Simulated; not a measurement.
# MoSeS: further runs on the relaxed cell

This session takes MoSeS and sets out to relax it again with other functionals.

Program: an electronic-structure code. Level of theory: DFT PBE+D3(BJ), scalar-relativistic, plane waves, PAW. These are calculated values, not measurements.

6 further runs of the same task are left out: 2 that didn't finish, 4 set aside as unsound or not needed.

### Step 1. The structure to begin with

The structure is hexagonal, space group P-6m2 (No. 187). The conventional cell has a = 3.211 Å, b = 3.211 Å, c = 12.414 Å, α = 90.00°, β = 90.00°, γ = 120.00°. Around Mo (site symmetry -6m2) lie 6 S at 2.41 Å. Around Mo (site symmetry -6m2) lie 6 Se at 2.51 Å. Se (site symmetry 3m) has 3 Mo at 2.51 Å as nearest neighbours. Around S (site symmetry 3m) lie 3 Mo at 2.41 Å.

Coordinates:

```xyz
6
Lattice="3.2106 0.0000 0.0000 -1.6053 2.7804 0.0000 0.0000 0.0000 12.4143" Properties=species:S:1:pos:R:3 pbc="T T T"
Mo    0.0000    1.8536    0.6327
Mo    1.6053    0.9268    6.8391
Se    0.0000    1.8536    8.5374
Se    0.0000    1.8536    5.1407
S     1.6053    0.9268   -0.9134
S     1.6053    0.9268    2.1788
```

It goes back to an entry of the Materials Project, which need not be the stable form.

This cell was relaxed beforehand with the same method: volume 18.47 Å³/atom, gap on the mesh 0.66 eV.

### Step 2. The cell under PBEsol

input.yaml reads:

```yaml
crystal:
  lattice:
    - [3.2105507242, 0.0, 0.0]
    - [-1.6052753621, 2.7804184873, 0.0]
    - [0.0, 0.0, 12.4143191337]
  atoms:
    - { symbol: Mo, position: [0.3333333333, 0.6666666667, 0.0509662368] }
    - { symbol: Mo, position: [0.6666666667, 0.3333333333, 0.5509015453] }
    - { symbol: Se, position: [0.3333333333, 0.6666666667, 0.6877063513] }
    - { symbol: Se, position: [0.3333333333, 0.6666666667, 0.4140975851] }
    - { symbol: S, position: [0.6666666667, 0.3333333333, -0.0735764724] }
    - { symbol: S, position: [0.6666666667, 0.3333333333, 0.1755087539] }
basis:
  ecutwfc: 420
kpoints:
  mp_grid: { grid: [12, 12, 4] }
hamiltonian:
  xc: pbesol
scf:
  occupations: { method: gaussian, width: 0.02 }
output:
  forces: true
  stress: true
  eigenvalues: true
  write_density: true
  write_potential: true
  elf: true
  volumetric_format: npy
relax:
  adjacent_minimum: "off"
  f_tol: 0.005
  max_steps: 50
  cell: { stress_tol: 0.05 }
```

Launch:

```bash
$ dft run input.yaml --threads 2 --pin off --max-ram 5120MiB --backend cpu --events-out ev --progress --plain --runs-dir out
```

Standard output:

```text
Warning: RAYON_NUM_THREADS=2 ignored (pool sized by the plan → 2); use --threads N
Engine: dft, aarch64-unknown-linux-gnu
Pseudopotentials: kind: paw
Pseudopotential: Mo, paw, valence charge 14, recommended cutoff 420 eV (normal), Mo.paw
Pseudopotential: Se, paw, valence charge 16, recommended cutoff 420 eV (normal), Se.paw
Pseudopotential: S, paw, valence charge 6, recommended cutoff 420 eV (normal), S.paw
Functional definition: PBEsol
  exchange = pbesol_x
  correlation = pbesol_c
Crystal: 6 atoms, lattice volume = 110.819 Å³
Basis set: ecut = 420 eV, 2225 PW (Γ), exchange–correlation on 48×48×180 points (8 copies of the dense FFT grid, shifted against one another)
Bands: 44, of which v1, the nominal top of the filled ones, is band 36 counted from 1 (35 counted from 0)
Symmetry: 6 space group operations
Space group: P3m1 (ITA 156), of the structure as read, at distance tolerance 4.8e-5 Å
k-points: 69 of 576 (time reversal used)
Non-local potential: Mo, projectors of the file, l = 0: 3, l = 1: 2, l = 2: 2, l = 3: 1
Non-local potential: Se, projectors of the file, l = 0: 2, l = 1: 2, l = 2: 3, l = 3: 1
Non-local potential: S, projectors of the file, l = 0: 2, l = 1: 2, l = 2: 2
PAW form: soft (Blöchl's): semilocal exchange-correlation on the pseudo side does not see the compensation charge
PAW frozen core: Mo, regenerated for the run's functional, and the local potential with it (the file was generated under x = pbe(κ = 0.804, μ = 0.2195149727645171), c = pbe(β = 0.06672455060314922))
PAW frozen core: Se, regenerated for the run's functional, and the local potential with it (the file was generated under x = pbe(κ = 0.804, μ = 0.2195149727645171), c = pbe(β = 0.06672455060314922))
PAW frozen core: S, regenerated for the run's functional, and the local potential with it (the file was generated under x = pbe(κ = 0.804, μ = 0.2195149727645171), c = pbe(β = 0.06672455060314922))
PAW one-centre angular grid: Mo, 590 points (default); XC on 64 Gauss nodes
PAW one-centre angular grid: Se, 590 points (default); XC on 64 Gauss nodes
PAW one-centre angular grid: S, 110 points (default); XC on 64 Gauss nodes
Initial density: superposition of atomic densities (neutral atoms: chi_scale 0, normalization atom), corrected by the library's trained network
Initial wavefunctions: pseudopotential atomic-orbital guess
Functional: x = pbesol(κ = 0.804, μ = 0.12345679012345678), c = pbesol(β = 0.046)
SCF iter   1: F=—  HF=-22418.126359 eV  |F-HF|=—  |Δ(HF+E_count)|=         —  Δρ=6.82e-3  dr2=5.02e-2  ethr=1.77e-3  ⟨swp⟩=7.1  Hψ=11883  notcnv=0
preconditioner: auto → Resta (q_TF=auto, 2.539 Å⁻¹)  ε∞=8.0  [insulator: Δε(μ)=0.723 eV  Ē_g=8.016 eV  σ=0.020 eV  W_gap=1.00  n_scr=40 (ndim 8)  ℏωp=21.2 eV  f_vac=0.022  D(μ)=0.00/eV (n_scr^D=0)  ε∞_Penn≈8.0]
SCF iter   2: F=—  HF=-22418.123505 eV  |F-HF|=—  |Δ(HF+E_count)|=   2.85e-3  Δρ=3.47e-3  dr2=2.13e-2  ethr=6.98e-5  ⟨swp⟩=2.7  Hψ=5158  notcnv=0  defer=159
SCF iter   3: F=—  HF=-22418.122591 eV  |F-HF|=—  |Δ(HF+E_count)|=   9.14e-4  Δρ=1.76e-3  dr2=5.78e-3  ethr=2.96e-5  ⟨swp⟩=2.0  Hψ=3653  notcnv=0  defer=159
SCF iter   4: F=—  HF=-22418.121729 eV  |F-HF|=—  |Δ(HF+E_count)|=   8.62e-4  Δρ=4.22e-4  dr2=5.88e-4  ethr=8.03e-6  ⟨swp⟩=2.0  Hψ=4086  notcnv=0  defer=159
SCF iter   5: F=—  HF=-22418.121621 eV  |F-HF|=—  |Δ(HF+E_count)|=   1.08e-4  Δρ=2.65e-4  dr2=2.20e-4  ethr=8.17e-7  ⟨swp⟩=2.0  Hψ=5223  notcnv=0  defer=159
SCF iter   6: F=—  HF=-22418.121581 eV  |F-HF|=—  |Δ(HF+E_count)|=   4.03e-5  Δρ=1.19e-4  dr2=2.90e-5  ethr=3.05e-7  ⟨swp⟩=2.7  Hψ=4899  notcnv=0  defer=159
SCF iter   7: F=—  HF=-22418.121566 eV  |F-HF|=—  |Δ(HF+E_count)|=   1.49e-5  Δρ=3.98e-5  dr2=1.68e-6  ethr=4.03e-8  ⟨swp⟩=2.2  Hψ=3984  notcnv=0  defer=159
SCF iter   8: F=—  HF=-22418.121567 eV  |F-HF|=—  |Δ(HF+E_count)|=   7.07e-7  Δρ=1.04e-5  dr2=1.32e-7  ethr=2.33e-9  ⟨swp⟩=2.0  Hψ=4426  notcnv=0  defer=159
SCF iter   9: F=-22418.121567 eV  HF=-22418.121567 eV  |F-HF|=4.74e-9  |Δ(HF+E_count)|=   1.04e-7  Δρ=2.37e-6  dr2=7.28e-9  ethr=1.39e-10  ⟨swp⟩=12.5  Hψ=18918  notcnv=0
SCF 1 converged in 9 iterations: F = -22418.121567 eV  dr2 = 7.28e-9
relax step   1: F+E_penalty+E_count = -22418.12156677 eV  Δ(F+E_penalty+E_count) = +0.000e0 eV  max|allowed force component| = 2.655e-1 eV/Å  Δτ_max = 0.0000 Å  P = -1.025 GPa  Ω = 110.819 Å³  (9 SCF iters, dr2 threshold 1.00e-7 eV, accepted)
Crystal: 6 atoms, lattice volume = 115.458 Å³
Basis set: ecut = 420 eV, 2299 PW (Γ), exchange–correlation on 48×48×180 points (8 copies of the dense FFT grid, shifted against one another)
Initial density: handed on by an earlier stage of this run
Initial wavefunctions: those handed on with the density
iter 1 solved again at ethr=9.42e-5 eV; its pass at ethr=3.10e-3 eV (dr2=6.78e-2 eV) is discarded
SCF iter   1: F=—  HF=-22418.147281 eV  |F-HF|=—  |Δ(HF+E_count)|=         —  Δρ=7.96e-3  dr2=6.62e-2  ethr=9.42e-5  ⟨swp⟩=2.4  Hψ=14928  notcnv=0
preconditioner: auto → Resta (q_TF=auto, 2.522 Å⁻¹)  ε∞=7.6  [insulator: Δε(μ)=0.649 eV  Ē_g=8.052 eV  σ=0.020 eV  W_gap=1.00  n_scr=40 (ndim 8)  ℏωp=20.7 eV  f_vac=0.053  D(μ)=0.00/eV (n_scr^D=0)  ε∞_Penn≈7.6]
SCF iter   2: F=—  HF=-22418.131895 eV  |F-HF|=—  |Δ(HF+E_count)|=   1.54e-2  Δρ=3.98e-3  dr2=1.84e-2  ethr=9.19e-5  ⟨swp⟩=2.7  Hψ=4529  notcnv=0
SCF iter   3: F=—  HF=-22418.128443 eV  |F-HF|=—  |Δ(HF+E_count)|=   3.45e-3  Δρ=1.75e-3  dr2=5.94e-3  ethr=2.56e-5  ⟨swp⟩=3.3  Hψ=5222  notcnv=0
SCF iter   4: F=—  HF=-22418.127830 eV  |F-HF|=—  |Δ(HF+E_count)|=   6.13e-4  Δρ=5.54e-4  dr2=5.13e-4  ethr=8.25e-6  ⟨swp⟩=2.3  Hψ=4614  notcnv=0
SCF iter   5: F=—  HF=-22418.127964 eV  |F-HF|=—  |Δ(HF+E_count)|=   1.33e-4  Δρ=2.21e-4  dr2=1.35e-4  ethr=7.12e-7  ⟨swp⟩=2.0  Hψ=4949  notcnv=0
SCF iter   6: F=—  HF=-22418.127957 eV  |F-HF|=—  |Δ(HF+E_count)|=   6.78e-6  Δρ=1.08e-4  dr2=3.95e-5  ethr=1.88e-7  ⟨swp⟩=2.0  Hψ=5379  notcnv=0
SCF iter   7: F=—  HF=-22418.127970 eV  |F-HF|=—  |Δ(HF+E_count)|=   1.31e-5  Δρ=4.80e-5  dr2=5.83e-6  ethr=5.49e-8  ⟨swp⟩=2.0  Hψ=3952  notcnv=0
SCF iter   8: F=-22418.127971 eV  HF=-22418.127971 eV  |F-HF|=3.54e-7  |Δ(HF+E_count)|=   7.68e-7  Δρ=1.35e-5  dr2=2.15e-7  ethr=8.33e-10  ⟨swp⟩=7.3  Hψ=22594  notcnv=0
SCF 2 converged in 8 iterations: F = -22418.127971 eV  dr2 = 2.15e-7
relax step   2: F+E_penalty+E_count = -22418.12797122 eV  Δ(F+E_penalty+E_count) = -6.404e-3 eV  max|allowed force component| = 3.921e-1 eV/Å  Δτ_max = 0.1028 Å  P = +1.009 GPa  Ω = 115.458 Å³  energy of the carried Pulay correction = -5.003e-4 eV  (8 SCF iters, dr2 threshold 6.00e-7 eV, accepted)
Crystal: 6 atoms, lattice volume = 113.808 Å³
Basis set: ecut = 420 eV, 2239 PW (Γ), exchange–correlation on 48×48×180 points (8 copies of the dense FFT grid, shifted against one another)
iter 1 solved again at ethr=1.37e-5 eV; its pass at ethr=3.10e-3 eV (dr2=9.89e-3 eV) is discarded
SCF iter   1: F=—  HF=-22418.144146 eV  |F-HF|=—  |Δ(HF+E_count)|=         —  Δρ=2.58e-3  dr2=1.03e-2  ethr=1.37e-5  ⟨swp⟩=2.1  Hψ=13571  notcnv=0
preconditioner: auto → Resta (q_TF=auto, 2.528 Å⁻¹)  ε∞=7.7  [insulator: Δε(μ)=0.811 eV  Ē_g=8.056 eV  σ=0.020 eV  W_gap=1.00  n_scr=40 (ndim 8)  ℏωp=20.9 eV  f_vac=0.030  D(μ)=0.00/eV (n_scr^D=0)  ε∞_Penn≈7.7]
SCF iter   2: F=—  HF=-22418.141885 eV  |F-HF|=—  |Δ(HF+E_count)|=   2.26e-3  Δρ=1.36e-3  dr2=2.62e-3  ethr=1.37e-5  ⟨swp⟩=2.0  Hψ=4124  notcnv=0
SCF iter   3: F=—  HF=-22418.141244 eV  |F-HF|=—  |Δ(HF+E_count)|=   6.41e-4  Δρ=4.92e-4  dr2=7.67e-4  ethr=3.64e-6  ⟨swp⟩=2.0  Hψ=5406  notcnv=0
SCF iter   4: F=—  HF=-22418.141155 eV  |F-HF|=—  |Δ(HF+E_count)|=   8.91e-5  Δρ=2.05e-4  dr2=7.42e-5  ethr=1.07e-6  ⟨swp⟩=2.3  Hψ=4189  notcnv=0
SCF iter   5: F=—  HF=-22418.141127 eV  |F-HF|=—  |Δ(HF+E_count)|=   2.80e-5  Δρ=6.08e-5  dr2=2.06e-5  ethr=1.03e-7  ⟨swp⟩=2.0  Hψ=4346  notcnv=0
SCF iter   6: F=—  HF=-22418.141127 eV  |F-HF|=—  |Δ(HF+E_count)|=   1.28e-7  Δρ=2.74e-5  dr2=2.44e-6  ethr=2.86e-8  ⟨swp⟩=2.0  Hψ=3409  notcnv=0
SCF iter   7: F=-22418.141128 eV  HF=-22418.141128 eV  |F-HF|=6.51e-8  |Δ(HF+E_count)|=   7.84e-7  Δρ=8.58e-6  dr2=1.95e-7  ethr=8.33e-10  ⟨swp⟩=10.0  Hψ=27256  notcnv=0
SCF 3 converged in 7 iterations: F = -22418.141128 eV  dr2 = 1.95e-7
  Residual-converged pass: ⟨swp⟩=1.0  Hψ=3314  notcnv=0  max |occ|·‖R‖ = 7.1e-9 eV (tolerance 1.0e-8 eV)  dr2=1.95e-7  dr2_onsite=1.47e-7  max |Δocc| = 7.9e-197
relax step   3: F+E_penalty+E_count = -22418.14112780 eV  Δ(F+E_penalty+E_count) = -1.316e-2 eV  max|allowed force component| = 2.096e-2 eV/Å  Δτ_max = 0.0372 Å  P = +0.234 GPa  Ω = 113.808 Å³  energy of the carried Pulay correction = -3.247e-4 eV  (7 SCF iters, dr2 threshold 6.00e-7 eV, accepted)
[... 11 lines left out ...]
relax step   4: F+E_penalty+E_count = -22418.14160977 eV  Δ(F+E_penalty+E_count) = -4.820e-4 eV  max|allowed force component| = 9.772e-3 eV/Å  Δτ_max = 0.0017 Å  P = -0.090 GPa  Ω = 114.179 Å³  energy of the carried Pulay correction = -3.645e-4 eV  (6 SCF iters, dr2 threshold 3.93e-7 eV, accepted)
[... 9 lines left out ...]
relax step   5: F+E_penalty+E_count = -22418.14164018 eV  Δ(F+E_penalty+E_count) = -3.042e-5 eV  max|allowed force component| = 8.325e-4 eV/Å  Δτ_max = 0.0004 Å  P = -0.004 GPa  Ω = 114.105 Å³  energy of the carried Pulay correction = -3.566e-4 eV  (5 SCF iters, dr2 threshold 2.34e-8 eV, accepted)
Initial wavefunctions: pseudopotential atomic-orbital guess (no wavefunctions were taken with the density)
iter 1 solved again at ethr=8.57e-8 eV; its pass at ethr=3.10e-3 eV (dr2=6.17e-5 eV) is discarded
SCF iter   1: F=—  HF=-22418.140688 eV  |F-HF|=—  |Δ(HF+E_count)|=         —  Δρ=4.56e-4  dr2=5.53e-6  ethr=8.57e-8  ⟨swp⟩=3.4  Hψ=20150  notcnv=0
preconditioner: auto → Resta (q_TF=auto, 2.527 Å⁻¹)  ε∞=7.7  [insulator: Δε(μ)=0.780 eV  Ē_g=8.041 eV  σ=0.020 eV  W_gap=1.00  n_scr=40 (ndim 8)  ℏωp=20.9 eV  f_vac=0.031  D(μ)=0.00/eV (n_scr^D=0)  ε∞_Penn≈7.7]
SCF iter   2: F=—  HF=-22418.141688 eV  |F-HF|=—  |Δ(HF+E_count)|=   1.00e-3  Δρ=2.31e-4  dr2=1.37e-6  ethr=7.68e-9  ⟨swp⟩=2.1  Hψ=4237  notcnv=0
SCF iter   3: F=—  HF=-22418.142028 eV  |F-HF|=—  |Δ(HF+E_count)|=   3.39e-4  Δρ=1.48e-5  dr2=2.44e-7  ethr=1.91e-9  ⟨swp⟩=2.1  Hψ=4265  notcnv=0
SCF iter   4: F=—  HF=-22418.142029 eV  |F-HF|=—  |Δ(HF+E_count)|=   7.58e-7  Δρ=3.59e-6  dr2=7.46e-9  ethr=3.38e-10  ⟨swp⟩=2.3  Hψ=4093  notcnv=0
SCF iter   5: F=—  HF=-22418.142029 eV  |F-HF|=—  |Δ(HF+E_count)|=   6.63e-8  Δρ=6.96e-7  dr2=1.74e-9  ethr=1.04e-11  ⟨swp⟩=2.0  Hψ=4197  notcnv=0
SCF iter   6: F=—  HF=-22418.142029 eV  |F-HF|=—  |Δ(HF+E_count)|=  7.82e-10  Δρ=4.06e-7  dr2=3.89e-10  ethr=2.42e-12  ⟨swp⟩=2.0  Hψ=3868  notcnv=0
SCF iter   7: F=-22418.142029 eV  HF=-22418.142029 eV  |F-HF|=1.09e-11  |Δ(HF+E_count)|=  2.55e-11  Δρ=1.54e-7  dr2=5.69e-11  ethr=1.00e-12  ⟨swp⟩=4.9  Hψ=14930  notcnv=0
SCF 6 converged in 7 iterations: F = -22418.142029 eV  dr2 = 5.69e-11
relax step   6: F+E_penalty+E_count = -22418.14202858 eV  Δ(F+E_penalty+E_count) = -3.884e-4 eV  max|allowed force component| = 8.445e-4 eV/Å  Δτ_max = 0.0000 Å  P = -0.003 GPa  Ω = 114.105 Å³  stress off target by 3.36e-3 GPa  SCF on the basis re-selected at this cell (its energy is not comparable with the rows above)  (7 SCF iters)
basis re-selected at this cell: Δ(F+E_penalty+E_count) = -3.884e-4 eV, ΔP = +0.000 GPa vs the last step (what re-selecting the basis moved, of the pressure what is left beyond the Pulay correction that the steps carried, after the strain that the cell walked since its last selection, with what the two solves' SCF thresholds leave and, on support functions, any second-order correction that the steps lacked; it is no measure of the basis error at this ecutwfc). This SCF's stress stands 3.36e-3 GPa from its target on what of the cell is left free (relax.cell.stress_tol is 5.00e-2 GPa) and its largest allowed force component is 8.45e-4 eV/Å (relax.f_tol is 5.00e-3 eV/Å): within both
SCF converged after 7 iterations
Free energy (F): -22418.142029 eV
Harris-Foulkes:  -22418.142029 eV  (|F-HF|=1.09e-11)
Internal energy: -22418.142029 eV  (E = F + TS)
E sigma→0 (E₀):  -22418.142029 eV
Fermi energy:    11.880952 eV
--- Per-component energies (eV) ---
  E_band       = -988.392185
  E_kinetic    = 1336.854689
  E_local      = -10184.935765  (includes V_loc(G=0)·N_el)
  E_nonlocal   = -838.477816
  E_hartree    = 4696.997669
  E_xc         = -766.198677
  E_vxc        = -831.154260  (∫ρ·V_xc dr)
  E_paw        = -11191.663834  (= ΣΔE_a)
  E_vpaw       = 135.326669  (= ΣTr[D̂ρ^β])
  E_aug_tail   = -0.001136  (compensation charges beyond the density's cutoff)
  E_ewald      = -5473.276557
  E_core_change = 2.559398  (= ΣΔE_core)
  E_smearing   = -0.000000  (= −TS)
  E_closure    = -0.000000  (closes the sum)
  Σ components = -22418.142029   (vs F -22418.142029, Δ=0.00e0)
--- Forces (eV/Å), atoms counted from 1 ---
  atom   1  Mo    -0.00000000    -0.00000000    -0.00012088
  atom   2  Mo     0.00000000    -0.00000000     0.00004431
  atom   3  Se     0.00000000     0.00000000     0.00034518
  atom   4  Se     0.00000000     0.00000000    -0.00024973
  atom   5  S      0.00000000    -0.00000000     0.00082520
  atom   6  S      0.00000000    -0.00000000    -0.00084460
  max |Σ_I F_I| component: 5.24e-7 eV/Å
--- Stress (GPa, compression-positive) ---
       -0.003013       0.000000       0.000000
        0.000000      -0.003013      -0.000000
        0.000000      -0.000000      -0.003359
  P = ⅓ Tr σ = -0.0031 GPa (-0.031 kbar)
--- Band table (eV; the first three rows and the last of 69) ---
  k-point 0: bands = ["-50.0294", "-49.2519", "-36.0548", "-36.0548", "-36.0545", "-36.0545", "-36.0168", "-36.0168", "-36.0158", "-36.0158", "-36.0026", "-36.0008", "-24.1932", "-24.0053", "-24.0053", "-23.5047", "-23.2081", "-23.2081", "-3.4171", "-3.1407", "-2.2939", "-1.8687", "4.8006", "5.9088", "7.9919", "7.9919", "8.1312", "9.1242", "9.1242", "9.3702", "9.3702", "10.3814", "10.3936", "10.4321", "10.4321", "11.4916", "13.4553", "13.4553", "13.7694", "13.7694", "14.5524", "14.5524", "14.7759", "14.7759"]
  k-point 1: bands = ["-50.0294", "-49.2519", "-36.0548", "-36.0548", "-36.0545", "-36.0545", "-36.0168", "-36.0168", "-36.0158", "-36.0158", "-36.0026", "-36.0008", "-24.1932", "-24.0053", "-24.0053", "-23.5047", "-23.2081", "-23.2081", "-3.3981", "-3.1759", "-2.2421", "-1.9061", "4.8854", "5.7411", "7.9919", "7.9919", "8.4084", "9.1241", "9.1241", "9.3704", "9.3704", "9.7389", "10.4319", "10.4319", "10.8973", "11.4346", "13.4549", "13.4549", "13.7705", "13.7705", "14.5540", "14.5540", "14.7734", "14.7734"]
  k-point 2: bands = ["-50.0294", "-49.2519", "-36.0548", "-36.0548", "-36.0545", "-36.0545", "-36.0168", "-36.0168", "-36.0158", "-36.0158", "-36.0026", "-36.0008", "-24.1932", "-24.0053", "-24.0053", "-23.5047", "-23.2081", "-23.2081", "-3.3721", "-3.2169", "-2.1768", "-1.9580", "5.0078", "5.5466", "7.9919", "7.9919", "8.9796", "9.0826", "9.1239", "9.1239", "9.3707", "9.3707", "10.4318", "10.4318", "11.1999", "11.2875", "13.4546", "13.4546", "13.7715", "13.7715", "14.5556", "14.5556", "14.7708", "14.7708"]
  k-point 68: bands = ["-49.9898", "-49.2130", "-36.0520", "-36.0510", "-36.0508", "-36.0507", "-36.0190", "-36.0183", "-36.0175", "-36.0165", "-35.9995", "-35.9973", "-24.2761", "-24.2317", "-24.1119", "-23.4726", "-23.4319", "-23.4152", "-1.2669", "-1.1271", "-0.7991", "-0.7704", "5.2972", "5.9896", "6.1146", "6.5114", "6.6415", "7.0309", "7.1312", "7.5784", "8.2273", "8.2596", "8.6646", "9.0352", "10.6717", "11.3712", "12.2715", "13.2033", "13.7381", "13.8112", "14.2588", "14.6689", "15.4738", "16.0297"]
--- Relaxed structure (5 steps of the walk, 5 accepted, 1 SCFs on fresh bases) ---
  F+E_penalty+E_count = -22418.14202858 eV   max|allowed force component| = 8.445e-4 eV/Å   (the final SCF, on the basis selected at the relaxed cell)
  cell:  # Å, volume = 114.1055 Å³
    - [3.2030559386610347, -5.547255648483795e-19, 2.3171544905119472e-33]
    - [-1.6015279693305173, 2.773927812623067, -7.104398440149408e-33]
    - [8.959800918406944e-33, -2.654755827676131e-32, 12.842420033048462]
  atoms:
    - { symbol: Mo, position: [0.3333333333333333, 0.6666666666666666, 0.05094698039850271] }
    - { symbol: Mo, position: [0.6666666666666665, 0.3333333333333332, 0.550921119571328] }
    - { symbol: Se, position: [0.3333333333333333, 0.6666666666666666, 0.6824108706342591] }
    - { symbol: Se, position: [0.3333333333333333, 0.6666666666666666, 0.4194313240828267] }
    - { symbol: S, position: [0.6666666666666665, 0.3333333333333332, -0.06888689817136602] }
    - { symbol: S, position: [0.6666666666666665, 0.3333333333333332, 0.17078060348444993] }
```

It took 2 min on 2 threads of Arm Neoverse V2, shared host; peak memory 0.56 GiB.

Relaxation path:

```
step  energy from step 1 (eV/cell)  largest force component (eV/Å)  pressure (GPa)  volume (Å³)
   1                        0.0000                          0.2655           -1.03       110.82
   2                       -0.0064                          0.3921            1.01       115.46
   3                       -0.0196                          0.0210            0.23       113.81
   4                       -0.0200                          0.0098           -0.09       114.18
   5                       -0.0201                          0.0008            0.00       114.11
   6                       -0.0205                          0.0008            0.00       114.11
```

Step 1 is the start. Step 6 repeats the geometry before it on a plane-wave basis chosen anew for that cell, so its energy need not be comparable with the rows above.

|  | before | after | change |
| --- | --- | --- | --- |
| a (Å) | 3.211 | 3.203 | -0.2 % |
| b (Å) | 3.211 | 3.203 | -0.2 % |
| c (Å) | 12.414 | 12.842 | +3.4 % |
| volume (Å³/atom) | 18.47 | 19.02 | +3.0 % |
| shortest distance (Å) | 2.414 | 2.406 | -0.3 % |
| space group (0.01 Å) | P-6m2 | P-6m2 | same |

Density in a lattice plane of the grid's cell (edges 3.20 and 12.84 Å, at 0.333 of the third edge), which holds Mo and S.

Ten even steps from '0' (0.04 e/Å³) to '9' (6.47 e/Å³):
```
000101
000111
000000
000000
000000
000000
000000
000252
000696
000242
000000
000000
000000
000000
000000
000111
000101
000010
010000
000010
```
Columns run along the first of these edges and rows up along the second, over one cell in 6 and 20 even steps from the bottom left corner. Atoms in the plane (fractional): Mo at (0.67, 0.55), S at (0.67, 0.93), S at (0.67, 0.17).

ELF in the same plane.

Ten even steps from ' ' (0.03) to '@' (0.93):
```
##..####  ##
##  **%%**@@
::  --@@@@@@
            
++##++..    
####**--..--
**##**--..--
::==::==##==
::--::##--##
::==::==##==
**##**--..--
####**--..--
++##++      
        ..  
--  --@@@@@@
##  **%%**@@
##..####..##
::..::**##**
..==::......
::..::######
```
Columns run along the first of these edges and rows up along the second, over one cell in 6 and 20 even steps from the bottom left corner. Atoms in the plane (fractional): Mo at (0.67, 0.55), S at (0.67, 0.93), S at (0.67, 0.17).

Both are smooth fields of the valence electrons: close to the nuclei they are not physical.

Outside the cores ELF peaks at 0.96 beside S, off the lines to its neighbours, 0.9 Å from S; 0.89 beside Se, off the lines to its neighbours, 0.9 Å from Se; 0.87 on the S–Mo line, 0.8 Å from S.

(Continued in part 2 of 2.)
